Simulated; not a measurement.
# MnRh: energy over volume and magnetic moment, part 3 of 4

A grid of calculations on MnRh (P4/mmm, No. 123; 2 atoms in the cell), to see where the energy is lowest and how it rises around there.

DFT LDA, scalar-relativistic, plane waves, PAW. Earlier steps stand in the parts before.

### 8 Variant: xc_grid 3

input.yaml reads:

```yaml
crystal:
  lattice:
    - [2.5734507159, 0.0, 0.0]
    - [0.0, 2.5734507159, 0.0]
    - [0.0, 0.0, 3.57300082]
  atoms:
    - { symbol: Mn, position: [0.0, 0.0, 0.0], spin: -1.17 }
    - { symbol: Rh, position: [0.5, 0.5, 0.5] }
basis:
  ecutwfc: 520.0
  xc_grid: 3
kpoints:
  mp_grid: { grid: [20, 20, 14] }
hamiltonian:
  xc: lda
  pseudopotentials: { kind: paw }
scf:
  occupations: { method: gaussian, width: 0.15 }
output:
  forces: true
  eigenvalues: true
  stress: true
magnetization:
  spin_polarized: true
```

Command:

```sh
$ dft run input.yaml --threads 2 --pin off --max-ram 4096MiB --backend cpu --events-out ev --progress --plain --runs-dir out
```

Standard output:

```text
Warning: RAYON_NUM_THREADS=2 ignored (pool sized by the plan → 2); use --threads N
[... 7 set-up lines as earlier in the session ...]
Crystal: 2 atoms, lattice volume = 23.663 Å³
Basis set: ecut = 520 eV, 641 PW (Γ), exchange–correlation on 60×60×81 points (27 copies of the dense FFT grid, shifted against one another)
Bands: 21, of which v1, the nominal top of the filled ones, is band 16 counted from 1 (15 counted from 0)
[... 2 set-up lines as earlier in the session ...]
Magnetic group: BNS 123.339 (UNI 999), of the structure as read, at distance tolerance 2.9e-5 Å
k-points: 528 of 5600
[... 8 set-up lines as earlier in the session ...]
Starting moments: Σ|m| = 1.17 μB on 1 of 2 sites
[... 2 set-up lines as earlier in the session ...]
SCF iter   1: F=—  HF=-10121.063966 eV  |F-HF|=—  |Δ(HF+E_count)|=         —  Δρ=1.02e-1 (↑6.89e-2 ↓1.02e-1)  dr2=5.40e0  dr2_m=3.21e-1  M=-0.561 μB ∫|m|=0.649 μB  β_m=0.30  ethr=3.10e-3  ⟨swp⟩=4.2  Hψ=81613  notcnv=0
Mixer restart at iter 1: flushing history
preconditioner: auto → none  [metal: Δε(μ)=0.001 eV  Ē_g=7.246 eV  σ=0.150 eV  W_gap=0.00  n_scr=6 (ndim 8)  ℏωp=30.5 eV  f_vac=0.000  D(μ)=2.15/eV (n_scr^D=28)  sad-step TF]
SCF iter   2: F=—  HF=-10119.767213 eV  |F-HF|=—  |Δ(HF+E_count)|=    1.30e0  Δρ=4.71e-2 (↑4.31e-2 ↓4.71e-2)  dr2=2.16e0  dr2_m=2.56e-2  M=-0.777 μB ∫|m|=0.907 μB  β_m=0.44  ethr=3.10e-3  ⟨swp⟩=2.6  Hψ=43868  notcnv=0  defer=424
SCF iter   3: F=—  HF=-10120.326671 eV  |F-HF|=—  |Δ(HF+E_count)|=   5.59e-1  Δρ=4.87e-2 (↑4.87e-2 ↓4.78e-2)  dr2=2.77e0  dr2_m=5.68e-3  M=-0.926 μB ∫|m|=1.006 μB  β_m=0.32  ethr=3.10e-3  ⟨swp⟩=3.5  Hψ=47643  notcnv=0  defer=425
SCF iter   4: F=—  HF=-10119.798287 eV  |F-HF|=—  |Δ(HF+E_count)|=   5.28e-1  Δρ=2.22e-2 (↑1.16e-2 ↓2.22e-2)  dr2=9.03e-2  dr2_m=4.22e-2  M=-0.989 μB ∫|m|=1.139 μB  β_m=0.45  ethr=3.10e-3  ⟨swp⟩=2.6  Hψ=39285  notcnv=0  defer=266
SCF iter   5: F=—  HF=-10119.953631 eV  |F-HF|=—  |Δ(HF+E_count)|=   1.55e-1  Δρ=1.07e-2 (↑3.56e-3 ↓1.07e-2)  dr2=5.06e-2  dr2_m=4.71e-3  M=-1.006 μB ∫|m|=1.167 μB  β_m=0.73  ethr=2.82e-4  ⟨swp⟩=2.8  Hψ=47482  notcnv=0  defer=371
SCF iter   6: F=—  HF=-10119.992916 eV  |F-HF|=—  |Δ(HF+E_count)|=   3.93e-2  Δρ=6.97e-3 (↑3.29e-3 ↓6.97e-3)  dr2=2.83e-2  dr2_m=8.57e-4  M=-1.008 μB ∫|m|=1.171 μB  β_m=0.83  ethr=1.58e-4  ⟨swp⟩=2.0  Hψ=26806  notcnv=0  defer=370
SCF iter   7: F=—  HF=-10119.998296 eV  |F-HF|=—  |Δ(HF+E_count)|=   5.38e-3  Δρ=2.10e-3 (↑9.09e-4 ↓2.10e-3)  dr2=2.67e-3  dr2_m=1.14e-4  M=-1.001 μB ∫|m|=1.160 μB  β_m=0.81  ethr=8.85e-5  ⟨swp⟩=2.0  Hψ=29143  notcnv=0  defer=373
SCF iter   8: F=—  HF=-10119.998915 eV  |F-HF|=—  |Δ(HF+E_count)|=   6.18e-4  Δρ=6.02e-4 (↑1.60e-4 ↓6.02e-4)  dr2=8.57e-5  dr2_m=2.53e-5  M=-1.001 μB ∫|m|=1.160 μB  β_m=0.91  ethr=8.34e-6  ⟨swp⟩=1.4  Hψ=28675  notcnv=0  defer=373
SCF iter   9: F=—  HF=-10119.998927 eV  |F-HF|=—  |Δ(HF+E_count)|=   1.22e-5  Δρ=7.92e-5 (↑6.20e-5 ↓7.92e-5)  dr2=3.86e-6  dr2_m=2.63e-7  M=-1.001 μB ∫|m|=1.160 μB  β_m=0.84  ethr=2.68e-7  ⟨swp⟩=2.0  Hψ=27099  notcnv=0  defer=370
SCF iter  10: F=—  HF=-10119.998926 eV  |F-HF|=—  |Δ(HF+E_count)|=   5.63e-7  Δρ=2.64e-5 (↑2.26e-5 ↓2.64e-5)  dr2=4.83e-7  dr2_m=1.14e-8  M=-1.002 μB ∫|m|=1.160 μB  β_m=0.79  ethr=1.21e-8  ⟨swp⟩=2.5  Hψ=31797  notcnv=0  defer=370
SCF iter  11: F=—  HF=-10119.998926 eV  |F-HF|=—  |Δ(HF+E_count)|=   1.23e-7  Δρ=3.15e-5 (↑8.07e-6 ↓3.15e-5)  dr2=3.23e-7  dr2_m=5.96e-8  M=-1.002 μB ∫|m|=1.160 μB  β_m=0.89  ethr=1.51e-9  ⟨swp⟩=2.0  Hψ=30162  notcnv=0  defer=370
SCF iter  12: F=—  HF=-10119.998926 eV  |F-HF|=—  |Δ(HF+E_count)|=   8.96e-8  Δρ=3.54e-6 (↑3.26e-6 ↓3.54e-6)  dr2=1.28e-8  dr2_m=4.68e-11  M=-1.002 μB ∫|m|=1.160 μB  β_m=0.80  ethr=1.01e-9  ⟨swp⟩=2.0  Hψ=26308  notcnv=0  defer=370
SCF iter  13: F=-10119.998926 eV  HF=-10119.998926 eV  |F-HF|=1.50e-9  |Δ(HF+E_count)|=  1.73e-10  Δρ=1.33e-6 (↑1.11e-6 ↓1.33e-6)  dr2=1.61e-9  dr2_m=1.43e-11  M=-1.002 μB ∫|m|=1.160 μB  ethr=4.00e-11  ⟨swp⟩=3.9  Hψ=72908  notcnv=0
SCF 1 converged in 13 iterations: F = -10119.998926 eV  dr2 = 1.61e-9
the search or the solves at the SCF's close seem to have found levels that the self-consistency loop had missed (the run counts 1). By its estimate they hold under 1e-12 electrons; where the run keeps them, the occupations were computed again with them
SCF converged after 13 iterations
Magnetization: -1.0018 μB (15.4991 up, 16.5009 down)
Absolute magnetization: 1.1587 μB (∫|ρ↑−ρ↓|, with the PAW one-centre terms)
Spin contamination: 0.0421 ħ² per cell (⟨S²⟩ above its minimum at these occupations)
Per-site moments (μB) at R_I (Å): [(-1.0321325088079851, 1.0519080001709218), (0.05414693801540467, 1.0519080001709218)]
Free energy (F): -10119.998926 eV
Harris-Foulkes:  -10119.998926 eV  (|F-HF|=1.50e-9)
Internal energy: -10119.975862 eV  (E = F + TS)
E sigma→0 (E₀):  -10119.987394 eV
Entropy (-TS):   -0.023064 eV (-11.532 meV/atom)
Fermi energy:    22.226825 eV
--- Per-component energies (eV) ---
  E_band       = -220.120233
  E_kinetic    = 884.516495
  E_local      = -3060.519773  (includes V_loc(G=0)·N_el)
  E_nonlocal   = 601.862301
  E_hartree    = 1175.031267
  E_xc         = -336.942716
  E_vxc        = -427.929307  (∫ρ·V_xc dr)
  E_paw        = -4703.301432  (= ΣΔE_a)
  E_vpaw       = -568.113714  (= ΣTr[D̂ρ^β])
  E_aug_tail   = 0.000395  (compensation charges beyond the density's cutoff)
  E_ewald      = -4681.628833
  E_core_change = 1.006435  (= ΣΔE_core)
  E_smearing   = -0.023064  (= −TS)
  E_closure    = 0.000000  (closes the sum)
  Σ components = -10119.998926   (vs F -10119.998926, Δ=0.00e0)
--- Forces (eV/Å), atoms counted from 1 ---
  atom   1  Mn     0.00000000    -0.00000000     0.00000000
  atom   2  Rh     0.00000000    -0.00000000     0.00000000
  max |Σ_I F_I| component: 4.42e-29 eV/Å
--- Stress (GPa, compression-positive) ---
       -0.120113       0.000000       0.000000
        0.000000      -0.120113       0.000000
        0.000000       0.000000      -0.123502
  P = ⅓ Tr σ = -0.1212 GPa (-1.212 kbar)
--- Band table (eV; the first three rows and the last of 1056) ---
  k-point 0 ↑: bands = ["-56.6943", "-55.7941", "-25.2304", "-24.8377", "-24.8377", "-24.3669", "-24.2754", "-24.2754", "13.7592", "16.0786", "16.2567", "19.8338", "19.8338", "20.8064", "21.8387", "22.6008", "23.9057", "24.1337", "24.1337", "25.8609", "35.4110"]
  k-point 1 ↑: bands = ["-56.6937", "-55.7947", "-25.2219", "-24.8354", "-24.8354", "-24.3772", "-24.2778", "-24.2778", "13.8327", "16.1148", "16.2774", "19.8620", "19.8620", "20.7673", "21.8515", "22.5539", "23.8894", "24.0592", "24.0592", "25.5797", "35.7287"]
  k-point 2 ↑: bands = ["-56.6919", "-55.7965", "-25.1970", "-24.8290", "-24.8290", "-24.4071", "-24.2845", "-24.2845", "14.0487", "16.2199", "16.3371", "19.9452", "19.9452", "20.6564", "21.8884", "22.4139", "23.8425", "23.8501", "23.8501", "24.8521", "36.5558"]
  k-point 527 ↓: bands = ["-56.8471", "-56.5136", "-26.0890", "-26.0890", "-26.0557", "-24.8259", "-24.8259", "-24.4998", "16.2623", "17.7407", "17.7407", "18.6029", "19.7312", "19.7312", "21.1658", "21.6470", "23.3978", "23.6995", "31.7523", "31.7523", "32.2927"]
```

Run time: 61 s. Hardware: 2 threads of Arm Neoverse N1, shared host; peak memory 0.78 GiB.

```tsv
run	ending	energy change	pressure (GPa)	gap (eV)	abs. moment (μB)	force (eV/Å)	cycles	time
step 7	converged	0	-0.1	0.00	1.16	0.00	13	59 s
variant	converged	0.0 meV/atom	-0.1	0.00	1.16	0.00	13	61 s
```

Changing the numerical grids hardly moves the energy: 0.0 meV/atom.

### 9 Plan of the scan

The energy is mapped over volume and a fixed ferromagnetic moment.

- volume per atom: 5 values from 8.87 to 14.79 Å³
- total spin moment of the cell, held fixed: 7 values from 0.00 to 4.50 μB

Nothing else is relaxed (shape and fractional coordinates fixed). Points are written as (first, second).

Of the runs on the grid, 8 are shown in the steps below; the others differ only in the two coordinates.

### 10 Grid point (10.35 Å³, 4.50 μB)

input.yaml reads:

```yaml
crystal:
  lattice:
    - [2.4613818824, 0.0, 0.0]
    - [0.0, 2.4613818824, 0.0]
    - [0.0, 0.0, 3.4174035002]
  atoms:
    - { symbol: Mn, position: [0.0, 0.0, 0.0], spin: 3.5 }
    - { symbol: Rh, position: [0.5, 0.5, 0.5], spin: 1.0 }
basis:
  ecutwfc: 520.0
kpoints:
  mp_grid: { grid: [20, 20, 14] }
hamiltonian:
  xc: lda
  pseudopotentials: { kind: paw }
scf:
  occupations: { method: gaussian, width: 0.15 }
  lower_state_search: "off"
output:
  forces: true
  stress: true
  eigenvalues: true
  populations: true
magnetization:
  spin_polarized: true
  initial_magnetization: 4.5
  spin_locking: { lock_magnetization: hard }
```

Command:

```sh
$ dft run input.yaml --threads 2 --pin off --max-ram 4096MiB --backend cpu --events-out ev --progress --plain --runs-dir out
```

Standard output, shortened:

```text
Warning: output.stress: scf.convergence.dr2_threshold = 1e-7 eV (the SCF's general default) is looser than the 2e-10 eV advised for a printed stress (1e-10 eV for each atom of the cell: 2). What an SCF threshold leaves in a stress goes as its square root, and in the free energy as the [...]
Warning: RAYON_NUM_THREADS=2 ignored (pool sized by the plan → 2); use --threads N
[...]
[... 3 set-up lines as earlier in the session ...]
[...]
--- Forces (eV/Å), atoms counted from 1 ---
  atom   1  Mn    -0.00000000     0.00000000     0.00000000
  atom   2  Rh     0.00000000    -0.00000000    -0.00000000
[...]
--- Stress (GPa, compression-positive) ---
      114.308503      -0.000000       0.000000
       -0.000000     114.308503      -0.000000
        0.000000      -0.000000      88.303844
  P = ⅓ Tr σ = 105.6403 GPa (1056.403 kbar)
--- Band table (eV; the first three rows and the last of 1056) ---
[... band rows left out ...]
[...]
--- Löwdin populations: 2 sites ---
  site symbol       q [e]    m [muB]
     0     Mn     14.6215     3.5170
     1     Rh     17.1337     0.9236
  spilling = 0.007650 (of n_electrons = 32.000000)
```

It took 46 s on 2 threads of Arm Neoverse N1, shared host; peak memory 0.7 GiB.

### 11 Grid point (10.35 Å³, 0.00 μB)

input.yaml reads:

```yaml
crystal:
  lattice:
    - [2.4613818824, 0.0, 0.0]
    - [0.0, 2.4613818824, 0.0]
    - [0.0, 0.0, 3.4174035002]
  atoms:
    - { symbol: Mn, position: [0.0, 0.0, 0.0] }
    - { symbol: Rh, position: [0.5, 0.5, 0.5] }
basis:
  ecutwfc: 520.0
kpoints:
  mp_grid: { grid: [20, 20, 14] }
hamiltonian:
  xc: lda
  pseudopotentials: { kind: paw }
scf:
  occupations: { method: gaussian, width: 0.15 }
  lower_state_search: "off"
output:
  forces: true
  stress: true
  eigenvalues: true
```

Command:

```sh
$ dft run input.yaml --threads 2 --pin off --max-ram 4096MiB --backend cpu --events-out ev --progress --plain --runs-dir out
```

Standard output, shortened:

```text
[...]
SCF converged after 7 iterations
Free energy (F): -10119.559301 eV
[...]
E sigma→0 (E₀):  -10119.543523 eV
Entropy (-TS):   -0.031556 eV (-15.778 meV/atom)
Fermi energy:    26.130840 eV
[...]
--- Forces (eV/Å), atoms counted from 1 ---
  atom   1  Mn    -0.00000000     0.00000000     0.00000000
  atom   2  Rh     0.00000000    -0.00000000    -0.00000000
[...]
--- Stress (GPa, compression-positive) ---
       53.698366      -0.000000       0.000000
       -0.000000      53.698366      -0.000000
        0.000000      -0.000000      54.492726
  P = ⅓ Tr σ = 53.9632 GPa (539.632 kbar)
--- Band table (eV; the first three rows and the last of 528) ---
  k-point 0: bands = ["-53.2605", "-52.4810", "-22.1107", "-21.4954", "-21.4954", "-20.7916", "-20.6450", "-20.6450", "16.8191", "18.6283", "18.8792", "23.1098", "23.1098", "24.0207", "25.5574", "26.1055", "27.6183", "28.1065", "28.1065", "30.1867"]
[...]
```

Run time: 13 s. Hardware: 2 threads of Arm Neoverse N1, shared host; peak memory 0.51 GiB.

### 12 The run at (13.31 Å³, 1.50 μB)

input.yaml reads:

```yaml
crystal:
  lattice:
    - [2.6764775007, 0.0, 0.0]
    - [0.0, 2.6764775007, 0.0]
    - [0.0, 0.0, 3.7160440826]
  atoms:
    - { symbol: Mn, position: [0.0, 0.0, 0.0], spin: 1.167 }
    - { symbol: Rh, position: [0.5, 0.5, 0.5], spin: 0.333 }
basis:
  ecutwfc: 520.0
kpoints:
  mp_grid: { grid: [20, 20, 14] }
hamiltonian:
  xc: lda
  pseudopotentials: { kind: paw }
scf:
  occupations: { method: gaussian, width: 0.15 }
  lower_state_search: "off"
output:
  forces: true
  stress: true
  eigenvalues: true
  populations: true
magnetization:
  spin_polarized: true
  initial_magnetization: 1.5
  spin_locking: { lock_magnetization: hard }
```

Command:

```sh
$ dft run input.yaml --threads 2 --pin off --max-ram 4096MiB --backend cpu --events-out ev --progress --plain --runs-dir out
```

Standard output, shortened:

```text
Warning: output.stress: scf.convergence.dr2_threshold = 1e-7 eV (the SCF's general default) is looser than the 2e-10 eV advised for a printed stress (1e-10 eV for each atom of the cell: 2). What an SCF threshold leaves in a stress goes as its square root, and in the free energy as the [...]
Warning: RAYON_NUM_THREADS=2 ignored (pool sized by the plan → 2); use --threads N
[...]
[... 3 set-up lines as earlier in the session ...]
[...]
--- Forces (eV/Å), atoms counted from 1 ---
  atom   1  Mn    -0.00000000     0.00000000     0.00000000
  atom   2  Rh     0.00000000    -0.00000000    -0.00000000
[...]
--- Stress (GPa, compression-positive) ---
      -24.774932      -0.000000       0.000000
       -0.000000     -24.774932      -0.000000
        0.000000      -0.000000     -25.884013
  P = ⅓ Tr σ = -25.1446 GPa (-251.446 kbar)
--- Band table (eV; the first three rows and the last of 1056) ---
[... band rows left out ...]
[...]
--- Löwdin populations: 2 sites ---
  site symbol       q [e]    m [muB]
     0     Mn     14.6778     1.6592
     1     Rh     17.0335    -0.1424
  spilling = 0.009023 (of n_electrons = 32.000000)
```

Run time: 72 s. Hardware: 2 threads of Arm Neoverse N1, shared host; peak memory 0.8 GiB.

### 13 Grid point (10.35 Å³, 1.50 μB)

Edit input.yaml of step 12 so:

```diff
@@ -2,5 +2,5 @@
   lattice:
-    - [2.6764775007, 0.0, 0.0]
-    - [0.0, 2.6764775007, 0.0]
-    - [0.0, 0.0, 3.7160440826]
+    - [2.4613818824, 0.0, 0.0]
+    - [0.0, 2.4613818824, 0.0]
+    - [0.0, 0.0, 3.4174035002]
   atoms:
```

Command:

```sh
$ dft run input.yaml --threads 2 --pin off --max-ram 4096MiB --backend cpu --events-out ev --progress --plain --runs-dir out
```

Standard output, shortened:

```text
[...]
SCF converged after 12 iterations
Stability checked in part: among states of this total moment the steps that led to this state did not find it unstable. No probe was made; neither looks for a lower state of another moment (fixed_total_moment; see scf.lower_state_search)
[...]
--- Stress (GPa, compression-positive) ---
       62.084132      -0.000000       0.000000
       -0.000000      62.084132      -0.000000
        0.000000      -0.000000      57.844094
  P = ⅓ Tr σ = 60.6708 GPa (606.708 kbar)
--- Band table (eV; the first three rows and the last of 1056) ---
[... band rows left out ...]
[...]
--- Löwdin populations: 2 sites ---
  site symbol       q [e]    m [muB]
     0     Mn     14.7900     1.3911
     1     Rh     16.9449     0.1034
  spilling = 0.008285 (of n_electrons = 32.000000)
```

Wall time 58 s (2 threads of Arm Neoverse N1, shared host); peak memory 0.7 GiB.

### 14 Grid point (13.31 Å³, 4.50 μB)

input.yaml reads:

```yaml
crystal:
  lattice:
    - [2.6764775007, 0.0, 0.0]
    - [0.0, 2.6764775007, 0.0]
    - [0.0, 0.0, 3.7160440826]
  atoms:
    - { symbol: Mn, position: [0.0, 0.0, 0.0], spin: 3.5 }
    - { symbol: Rh, position: [0.5, 0.5, 0.5], spin: 1.0 }
basis:
  ecutwfc: 520.0
kpoints:
  mp_grid: { grid: [20, 20, 14] }
hamiltonian:
  xc: lda
  pseudopotentials: { kind: paw }
scf:
  occupations: { method: gaussian, width: 0.15 }
  lower_state_search: "off"
output:
  forces: true
  stress: true
  eigenvalues: true
  populations: true
magnetization:
  spin_polarized: true
  initial_magnetization: 4.5
  spin_locking: { lock_magnetization: hard }
```

Command:

```sh
$ dft run input.yaml --threads 2 --pin off --max-ram 4096MiB --backend cpu --events-out ev --progress --plain --runs-dir out
```

Standard output, shortened:

```text
Warning: output.stress: scf.convergence.dr2_threshold = 1e-7 eV (the SCF's general default) is looser than the 2e-10 eV advised for a printed stress (1e-10 eV for each atom of the cell: 2). What an SCF threshold leaves in a stress goes as its square root, and in the free energy as the [...]
Warning: RAYON_NUM_THREADS=2 ignored (pool sized by the plan → 2); use --threads N
[...]
[... 3 set-up lines as earlier in the session ...]
[...]
--- Forces (eV/Å), atoms counted from 1 ---
  atom   1  Mn    -0.00000000     0.00000000     0.00000000
  atom   2  Rh     0.00000000    -0.00000000    -0.00000000
[...]
--- Stress (GPa, compression-positive) ---
        6.820182      -0.000000       0.000000
       -0.000000       6.820182      -0.000000
        0.000000      -0.000000      -7.980061
  P = ⅓ Tr σ = 1.8868 GPa (18.868 kbar)
--- Band table (eV; the first three rows and the last of 1056) ---
[... band rows left out ...]
[...]
--- Löwdin populations: 2 sites ---
  site symbol       q [e]    m [muB]
     0     Mn     14.4957     3.7761
     1     Rh     17.2383     0.6873
  spilling = 0.008311 (of n_electrons = 32.000000)
```

Run time: 56 s. Hardware: 2 threads of Arm Neoverse N1, shared host; peak memory 0.81 GiB.

### 15 Point (10.35 Å³, 3.75 μB)

input.yaml reads:

```yaml
crystal:
  lattice:
    - [2.4613818824, 0.0, 0.0]
    - [0.0, 2.4613818824, 0.0]
    - [0.0, 0.0, 3.4174035002]
  atoms:
    - { symbol: Mn, position: [0.0, 0.0, 0.0], spin: 2.917 }
    - { symbol: Rh, position: [0.5, 0.5, 0.5], spin: 0.833 }
basis:
  ecutwfc: 520.0
kpoints:
  mp_grid: { grid: [20, 20, 14] }
hamiltonian:
  xc: lda
  pseudopotentials: { kind: paw }
scf:
  occupations: { method: gaussian, width: 0.15 }
  lower_state_search: "off"
output:
  forces: true
  stress: true
  eigenvalues: true
  populations: true
magnetization:
  spin_polarized: true
  initial_magnetization: 3.75
  spin_locking: { lock_magnetization: hard }
```

Command:

```sh
$ dft run input.yaml --threads 2 --pin off --max-ram 4096MiB --backend cpu --events-out ev --progress --plain --runs-dir out
```

Standard output, shortened:

```text
Warning: output.stress: scf.convergence.dr2_threshold = 1e-7 eV (the SCF's general default) is looser than the 2e-10 eV advised for a printed stress (1e-10 eV for each atom of the cell: 2). What an SCF threshold leaves in a stress goes as its square root, and in the free energy as the [...]
Warning: RAYON_NUM_THREADS=2 ignored (pool sized by the plan → 2); use --threads N
[...]
[... 3 set-up lines as earlier in the session ...]
[...]
--- Forces (eV/Å), atoms counted from 1 ---
  atom   1  Mn    -0.00000000     0.00000000     0.00000000
  atom   2  Rh     0.00000000    -0.00000000    -0.00000000
[...]
--- Stress (GPa, compression-positive) ---
       99.694411      -0.000000       0.000000
       -0.000000      99.694411      -0.000000
        0.000000      -0.000000      76.703154
  P = ⅓ Tr σ = 92.0307 GPa (920.307 kbar)
--- Band table (eV; the first three rows and the last of 1056) ---
[... band rows left out ...]
[...]
--- Löwdin populations: 2 sites ---
  site symbol       q [e]    m [muB]
     0     Mn     14.6731     3.0765
     1     Rh     17.0761     0.6333
  spilling = 0.007839 (of n_electrons = 32.000000)
```

Wall time 53 s (2 threads of Arm Neoverse N1, shared host); peak memory 0.69 GiB.

### 16 Grid point (13.31 Å³, 2.25 μB)

input.yaml reads:

```yaml
crystal:
  lattice:
    - [2.6764775007, 0.0, 0.0]
    - [0.0, 2.6764775007, 0.0]
    - [0.0, 0.0, 3.7160440826]
  atoms:
    - { symbol: Mn, position: [0.0, 0.0, 0.0], spin: 1.75 }
    - { symbol: Rh, position: [0.5, 0.5, 0.5], spin: 0.5 }
basis:
  ecutwfc: 520.0
kpoints:
  mp_grid: { grid: [20, 20, 14] }
hamiltonian:
  xc: lda
  pseudopotentials: { kind: paw }
scf:
  occupations: { method: gaussian, width: 0.15 }
  lower_state_search: "off"
output:
  forces: true
  stress: true
  eigenvalues: true
  populations: true
magnetization:
  spin_polarized: true
  initial_magnetization: 2.25
  spin_locking: { lock_magnetization: hard }
```

Command:

```sh
$ dft run input.yaml --threads 2 --pin off --max-ram 4096MiB --backend cpu --events-out ev --progress --plain --runs-dir out
```

Standard output, shortened:

```text
[...]
SCF converged after 13 iterations
Stability checked in part: among states of this total moment the steps that led to this state did not find it unstable. No probe was made; neither looks for a lower state of another moment (fixed_total_moment; see scf.lower_state_search)
Magnetization: 2.2500 μB (17.1250 up, 14.8750 down)
Absolute magnetization: 2.4206 μB (∫|ρ↑−ρ↓|, with the PAW one-centre terms)
[...]
--- Stress (GPa, compression-positive) ---
      -17.875871      -0.000000       0.000000
       -0.000000     -17.875871      -0.000000
        0.000000      -0.000000     -23.129697
  P = ⅓ Tr σ = -19.6271 GPa (-196.271 kbar)
--- Band table (eV; the first three rows and the last of 1056) ---
[... band rows left out ...]
[...]
--- Löwdin populations: 2 sites ---
  site symbol       q [e]    m [muB]
     0     Mn     14.6383     2.3126
     1     Rh     17.0771    -0.0517
  spilling = 0.008895 (of n_electrons = 32.000000)
```

It took 68 s on 2 threads of Arm Neoverse N1, shared host; peak memory 0.78 GiB.

(Continued in part 4 of 4.)
